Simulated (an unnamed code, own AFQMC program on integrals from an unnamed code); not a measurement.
# WSi (triplet): AFQMC on the coupled-cluster ladder at distance W1–Si2 = 2.022 Å, def2-SVP, part 2 of 2

unnamed code, Gaussian basis, and an in-house AFQMC program on its integrals; all values are calculated; def2-SVP, frozen cores. Earlier steps stand in the parts before.

### 13 CCSD(T) on ROHF

Input file in.yaml:

```yaml
crystal:
  periodic: [false, false, false]
  atoms:
    - {symbol: W, position_ang: [0.000000, 0.000000, 0.000000]}
    - {symbol: Si, position_ang: [0.000000, 0.000000, 2.022000]}
basis:
  gaussian: {orbitals: def2-SVP}
magnetization: {spin_polarized: false, initial_magnetization: 2}
correlation: {method: ccsd_t, electrons: outside_noble_gas, hamiltonian_folder: ham}
```

The run is started by

```console
$ dft run in.yaml --threads 1 --pin off --events-out ev --progress --plain --max-ram 1382MiB
```

The log of the run, cut to the lines that bear on the results:

```text
Functional definition: HF
  name "HF"
  cite "Fock, Z. Phys. 61, 126 (1930) doi:10.1007/BF01340294"
  parent pbe
[...]
483 factors; integrals over basis functions are off by at most 8.9e-4 eV
[...]
mean field -9660.39732355 eV, -355.0130535881 hartree, gradient 1.7e-6 eV, S^2 2.000000; 26 other end points of the search recorded, 0 dependent functions left out
[...]
determinant -9660.39732355 eV, -355.0130535881 hartree, with singles and doubles -9667.10058487 eV, -355.2593938978 hartree
determinant -9659.65231495 eV, -354.9856750271 hartree, with singles and doubles -9666.14037627 eV, -355.2241068825 hartree
determinant -9659.64995015 eV, -354.9855881222 hartree, with singles and doubles -9666.13146510 eV, -355.2237794033 hartree
determinant -9659.43364254 eV, -354.9776389640 hartree, with singles and doubles -9666.24456106 eV, -355.2279356031 hartree
[...]
determinant -9657.39702203 eV, -354.9027945409 hartree, with singles and doubles -9663.83256907 eV, -355.1392965324 hartree
determinant -9657.18880037 eV, -354.8951425359 hartree, with singles and doubles -9663.84379839 eV, -355.1397092024 hartree
determinant -9657.02310950 eV, -354.8890535086 hartree, with singles and doubles -9663.24718426 eV, -355.1177840374 hartree
unrestricted determinant -9661.41592721 eV, -355.0504865821 hartree, S^2 4.1400
9 core orbitals not correlated: weight in the atoms' cores, before any rotation towards them, 0.997 or more for the frozen orbitals, at most 0.002 for the correlated occupied ones
reference -9660.39732355 eV, -355.0130535881 hartree; 6, 4 occupied and 35, 37 virtual orbitals, 483 factors
second order -6.76554932 eV of doubles, -0.02799203 eV of singles
cycle   1  -6.70257419 eV  change    6.9e-4 eV  update   4.1e-3
[...]
cycle  12  -6.70574735 eV  change    8.8e-6 eV  update   1.0e-5
perturbative correction -0.42480294 eV, -0.0156112201 hartree
Total energy: -9667.52787384 eV, -355.2750964780 hartree
```

Run time: 14 s. Hardware: 1 thread of Arm Neoverse V2, shared host.

From the report: correlation -7.1306 eV; T1 0.040; largest double amplitude 0.08.

This run also writes the integrals to the folder ham.

### 14 CCSDT(Q) on ROHF

Edit in.yaml of step 13 so:

```diff
@@ -8,2 +8,2 @@
 magnetization: {spin_polarized: false, initial_magnetization: 2}
-correlation: {method: ccsd_t, electrons: outside_noble_gas, hamiltonian_folder: ham}
+correlation: {method: ccsdt_q, electrons: outside_noble_gas}
```

Same command.

The log of the run, cut to the lines that bear on the results:

```text
Functional definition: HF
  name "HF"
  cite "Fock, Z. Phys. 61, 126 (1930) doi:10.1007/BF01340294"
  parent pbe
[...]
824 factors; integrals over basis functions are off by at most 1.8e-7 eV
[...]
mean field -9660.39735789 eV, -355.0130548500 hartree, gradient 1.5e-6 eV, S^2 2.000000; 25 other end points of the search recorded, 0 dependent functions left out
[...]
determinant -9660.39735789 eV, -355.0130548500 hartree, with singles and doubles -9667.10060911 eV, -355.2593947885 hartree
determinant -9659.65235113 eV, -354.9856763566 hartree, with singles and doubles -9666.14040614 eV, -355.2241079805 hartree
determinant -9659.64998716 eV, -354.9855894823 hartree, with singles and doubles -9666.13149789 eV, -355.2237806080 hartree
determinant -9659.43367473 eV, -354.9776401469 hartree, with singles and doubles -9666.24458187 eV, -355.2279363679 hartree
[...]
determinant -9657.63964357 eV, -354.9117107181 hartree, with singles and doubles -9663.93465707 eV, -355.1430481971 hartree
determinant -9657.39705651 eV, -354.9027958078 hartree, with singles and doubles -9663.83260441 eV, -355.1392978310 hartree
determinant -9657.18883537 eV, -354.8951438223 hartree, with singles and doubles -9663.84386005 eV, -355.1397114681 hartree
unrestricted determinant -9661.41595541 eV, -355.0504876185 hartree, S^2 4.1400
9 core orbitals not correlated: weight in the atoms' cores, before any rotation towards them, 0.997 or more for the frozen orbitals, at most 0.002 for the correlated occupied ones
reference -9660.39735789 eV, -355.0130548500 hartree; 6, 4 occupied and 35, 37 virtual orbitals, 824 factors
second order -6.76556165 eV of doubles, -0.02799207 eV of singles
cycle   1  -6.20342129 eV  change    5.9e-1 eV  update   1.6e-1
[...]
cycle  29  -7.13809050 eV  change    6.1e-7 eV  update   6.7e-7
perturbative correction -0.07740876 eV, -0.0028447193 hartree
Total energy: -9667.61285715 eV, -355.2782195570 hartree
```

Run time: 45 s. Hardware: 1 thread of Arm Neoverse V2, shared host; peak memory 0.44 GiB.

From the report: correlation -7.2155 eV; T1 0.037; largest double amplitude 0.09.

### 15 Phaseless AFQMC, CISD trial on ROHF

It reads the integrals that the CCSD(T) run on this determinant wrote.

The run is started by

```console
$ afqmc ham --method phaseless --trial cisd --walkers 60 --populations 1 --least-time 40 --time-step 0.005 --steps-per-block 50 --equilibration-blocks 40 --max-blocks 300 --target-error 0.00038 --factor-cut 1e-05 --start spin_pure --seed 7201 --release-times 0.24,0.6,1.2,2,3,4.2 --release-step 0.04 --release-every 4 --taylor-order 6
```

The log of the run:

```text
orbitals 41  electrons 6 4  factors 335 of 483
reference energy -355.01305359 Eh
CCSD correlation -0.24643170 Eh in 18 cycles, weight of the determinant in the CISD state 0.8110
energy of the start -355.259486 Eh
 block  time / (1/Eh)  mean weight  energy / Eh
     1     0.250  0.9999  -355.255423
     2     0.500  1.0000  -355.256213
     3     0.750  1.0005  -355.256400
     4     1.000  0.9991  -355.258473
     5     1.250  0.9988  -355.261129
     6     1.500  0.9975  -355.265096
     7     1.750  1.0008  -355.262474
     8     2.000  1.0000  -355.261043
     9     2.250  0.9999  -355.269751
    10     2.500  0.9974  -355.268808
    17     4.250  0.9976  -355.278717
    25     6.250  0.9998  -355.269306
    33     8.250  1.0021  -355.284566
    41    10.250  1.0017  -355.285744
    49    12.250  1.0003  -355.280267
    57    14.250  0.9996  -355.286827
    65    16.250  1.0002  -355.299971
    73    18.250  0.9989  -355.285393
    81    20.250  1.0004  -355.270086
    89    22.250  1.0004  -355.282547
    97    24.250  1.0001  -355.270895
   105    26.250  0.9995  -355.270097
   113    28.250  1.0002  -355.278553
   121    30.250  0.9990  -355.283100
   129    32.250  1.0018  -355.288239
   137    34.250  0.9975  -355.274553
   145    36.250  0.9981  -355.276689
   153    38.250  1.0025  -355.261200
   161    40.250  1.0046  -355.276658
   169    42.250  0.9997  -355.277362
   177    44.250  0.9985  -355.274044
   185    46.250  1.0003  -355.284824
   193    48.250  1.0006  -355.276177
   201    50.250  0.9982  -355.276046
   209    52.250  1.0010  -355.272485
   217    54.250  1.0010  -355.265329
   225    56.250  1.0014  -355.274993
   233    58.250  1.0007  -355.263715
   241    60.250  1.0011  -355.268458
   249    62.250  1.0000  -355.284479
   257    64.250  1.0015  -355.272793
   265    66.250  0.9981  -355.267587
   273    68.250  1.0003  -355.280924
   281    70.250  1.0024  -355.284423
   289    72.250  1.0012  -355.303319
   297    74.250  0.9994  -355.281430
   305    76.250  1.0009  -355.281985
   313    78.250  0.9986  -355.287996
   321    80.250  1.0020  -355.266647
   329    82.250  1.0049  -355.268036
   337    84.250  1.0008  -355.275851
blocks merged  error / Eh  count
     1  0.000516  300
     2  0.000649  150
     4  0.000803  75
     8  0.000930  37
    16  0.001233  18
    32  0.001436  9
released: time / (1/Eh)  energy / Eh  error  mean overlap
  0.24  -355.276242  0.000905  0.9945
  0.60  -355.275493  0.001239  1.0094
  1.20  -355.276790  0.002267  0.9962
  2.00  -355.277096  0.001268  1.0190
  3.00  -355.276575  0.001945  1.0182
  4.20  -355.276489  0.003805  1.0938
energy -355.275754 +/- 0.001233 Eh
```

Energy -9667.5458 ± 0.0335 eV. The run doesn't count as converged. Caveats: constraint bias not in the error; error not settled; halves of the run differ; error above the target.

### 16 Phaseless AFQMC, single-determinant trial on ROHF

It reads the integrals that the CCSD(T) run on this determinant wrote.

The run is started by

```console
$ afqmc ham --method phaseless --trial hf --walkers 120 --populations 1 --least-time 40 --time-step 0.005 --steps-per-block 20 --equilibration-blocks 160 --max-blocks 600 --target-error 0.00114 --factor-cut 1e-05 --start spin_pure --seed 4838 --taylor-order 6
```

The log of the run:

```text
orbitals 41  electrons 6 4  factors 335 of 483
reference energy -355.01305359 Eh
CCSD correlation -0.24643170 Eh in 18 cycles, weight of the determinant in the CISD state 0.8110
energy of the start -355.013056 Eh
 block  time / (1/Eh)  mean weight  energy / Eh
     1     0.100  1.0016  -355.047574
     2     0.200  1.0013  -355.073401
     3     0.300  1.0007  -355.112949
     4     0.400  1.0016  -355.144385
     5     0.500  1.0017  -355.171639
     6     0.600  1.0019  -355.177352
     7     0.700  1.0010  -355.187248
     8     0.800  1.0007  -355.189619
     9     0.900  0.9996  -355.200289
    10     1.000  1.0002  -355.209805
    20     2.000  1.0007  -355.261893
    39     3.900  0.9995  -355.273765
    58     5.800  1.0005  -355.287948
    77     7.700  0.9990  -355.255277
    96     9.600  1.0033  -355.311055
   115    11.500  0.9995  -355.245890
   134    13.400  0.9989  -355.258715
   153    15.300  0.9998  -355.293776
   172    17.200  0.9993  -355.284430
   191    19.100  0.9986  -355.341944
   210    21.000  0.9990  -355.246411
   229    22.900  0.9969  -355.287157
   248    24.800  0.9993  -355.303497
   267    26.700  0.9996  -355.245546
   286    28.600  1.0007  -355.238256
   305    30.500  0.9987  -355.239206
   324    32.400  0.9987  -355.302088
   343    34.300  0.9999  -355.266827
   362    36.200  1.0001  -355.280204
   381    38.100  1.0007  -355.241930
   400    40.000  0.9982  -355.250791
   419    41.900  1.0005  -355.315553
   438    43.800  0.9983  -355.283049
   457    45.700  0.9997  -355.279682
   476    47.600  1.0010  -355.268812
   495    49.500  1.0008  -355.239160
   514    51.400  0.9990  -355.253812
   533    53.300  1.0009  -355.254992
   552    55.200  1.0012  -355.262025
   571    57.100  0.9996  -355.232196
   590    59.000  0.9992  -355.258392
   609    60.900  1.0013  -355.276950
   628    62.800  1.0018  -355.389658
   647    64.700  0.9992  -355.229658
   666    66.600  0.9992  -355.249685
   685    68.500  1.0003  -355.250428
   704    70.400  0.9995  -355.221806
   723    72.300  1.0007  -355.272509
   742    74.200  1.0023  -355.280959
blocks merged  error / Eh  count
     1  0.001171  600
     2  0.001578  300
     4  0.002072  150
     8  0.002665  75
    16  0.003181  37
    32  0.003754  18
    64  0.004176  9
energy -355.266710 +/- 0.003754 Eh
```

Energy -9667.2997 ± 0.1022 eV. The run doesn't count as converged. Caveats: constraint bias not in the error; error above the target.

### 17 Free-projection AFQMC, CISD trial on ROHF

It reads the integrals that the CCSD(T) run on this determinant wrote.

The run is started by

```console
$ afqmc ham --method free --trial cisd --walkers 60 --time-step 0.03 --max-blocks 80 --target-error 0.00038 --factor-cut 1e-05 --seed 1480 --times 0,0.21,0.42,0.81,1.2,1.8,2.4,3 --taylor-order 8
```

The log of the run:

```text
orbitals 41  electrons 6 4  factors 335 of 483
reference energy -355.01305359 Eh
CCSD correlation -0.24643170 Eh in 18 cycles, weight of the determinant in the CISD state 0.8110
repeat  energy at the last time / Eh  error
    10  -355.277321  0.003054
    20  -355.276776  0.002052
    30  -355.277003  0.001514
    40  -355.276690  0.001441
    50  -355.276417  0.001244
    60  -355.276608  0.001091
    70  -355.276422  0.001016
    80  -355.276600  0.000918
time / (1/Eh)  energy / Eh  error  mean overlap
  0.00  -355.259233  0.000324  1.2329
  0.21  -355.265049  0.000419  1.2330
  0.42  -355.268897  0.000517  1.2301
  0.81  -355.272122  0.000524  1.2364
  1.20  -355.274049  0.000560  1.2346
  1.80  -355.275880  0.000663  1.2342
  2.40  -355.276758  0.000779  1.2333
  3.00  -355.276600  0.000918  1.2500
energy -355.276600 +/- 0.000918 Eh
```

Energy -9667.5688 ± 0.0250 eV. Caveats: remainder of the start not in the error; error above the target.

### 18 All levels side by side

On the UHF determinant, counted from CCSDT(Q) (a yardstick, not exact):

```
                                                             level  energy (eV)  from CCSDT(Q) (meV)  statistical error (meV)
                                                                HF   -9661.1241              +6533.7                                  
                                                               MP2   -9666.0515              +1606.2                                  
                                                              CCSD   -9667.1592               +498.6                                  
                                                           CCSD(T)   -9667.5241               +133.7                                  
                                                          CCSDT(Q)   -9667.6578                  0.0                                  
Phaseless AFQMC, single-determinant trial, step 0.005, 120 walkers   -9667.5265               +131.3                     59.6
```

On the ROHF determinant, counted from CCSDT(Q) (a yardstick, not exact):

```
                                                   level  energy (eV)  from CCSDT(Q) (meV)  statistical error (meV)
                                                      HF   -9660.3973              +7215.5                                  
                                                     MP2   -9667.1909               +422.0                                  
                                                    CCSD   -9667.1031               +509.8                                  
                                                 CCSD(T)   -9667.5279                +85.0                                  
                                                CCSDT(Q)   -9667.6129                  0.0                                  
Free-projection AFQMC, CISD trial, step 0.03, 60 walkers   -9667.5688                +44.1                     25.0
```

The functionals' totals stand on their own zeros and serve differences with other points: PBE -9691.975 eV; r2SCAN -9694.990 eV; PBE0 -9691.116 eV; B3LYP -9695.926 eV; wB97M-V -9691.476 eV; B2PLYP -9685.814 eV.

### 19 Results

What follows sums up all 2 parts.

| quantity | value |
| --- | --- |
| CCSD(T) on UHF from CCSDT(Q) | +133.7 meV |
| Phaseless AFQMC, single-determinant trial on UHF from CCSDT(Q) | +131.3 ± 59.6 meV |
| CCSD(T) on ROHF from CCSDT(Q) | +85.0 meV |
| Free-projection AFQMC, CISD trial on ROHF from CCSDT(Q) | +44.1 ± 25.0 meV |

What this shows: Free projection has no constraint; at the last time it gives +44.1 ± 25.0 meV. Error bars are statistical and leave out the constraint, the time step and what remains of the start. W carries a core potential, and spin-orbit coupling is left out.
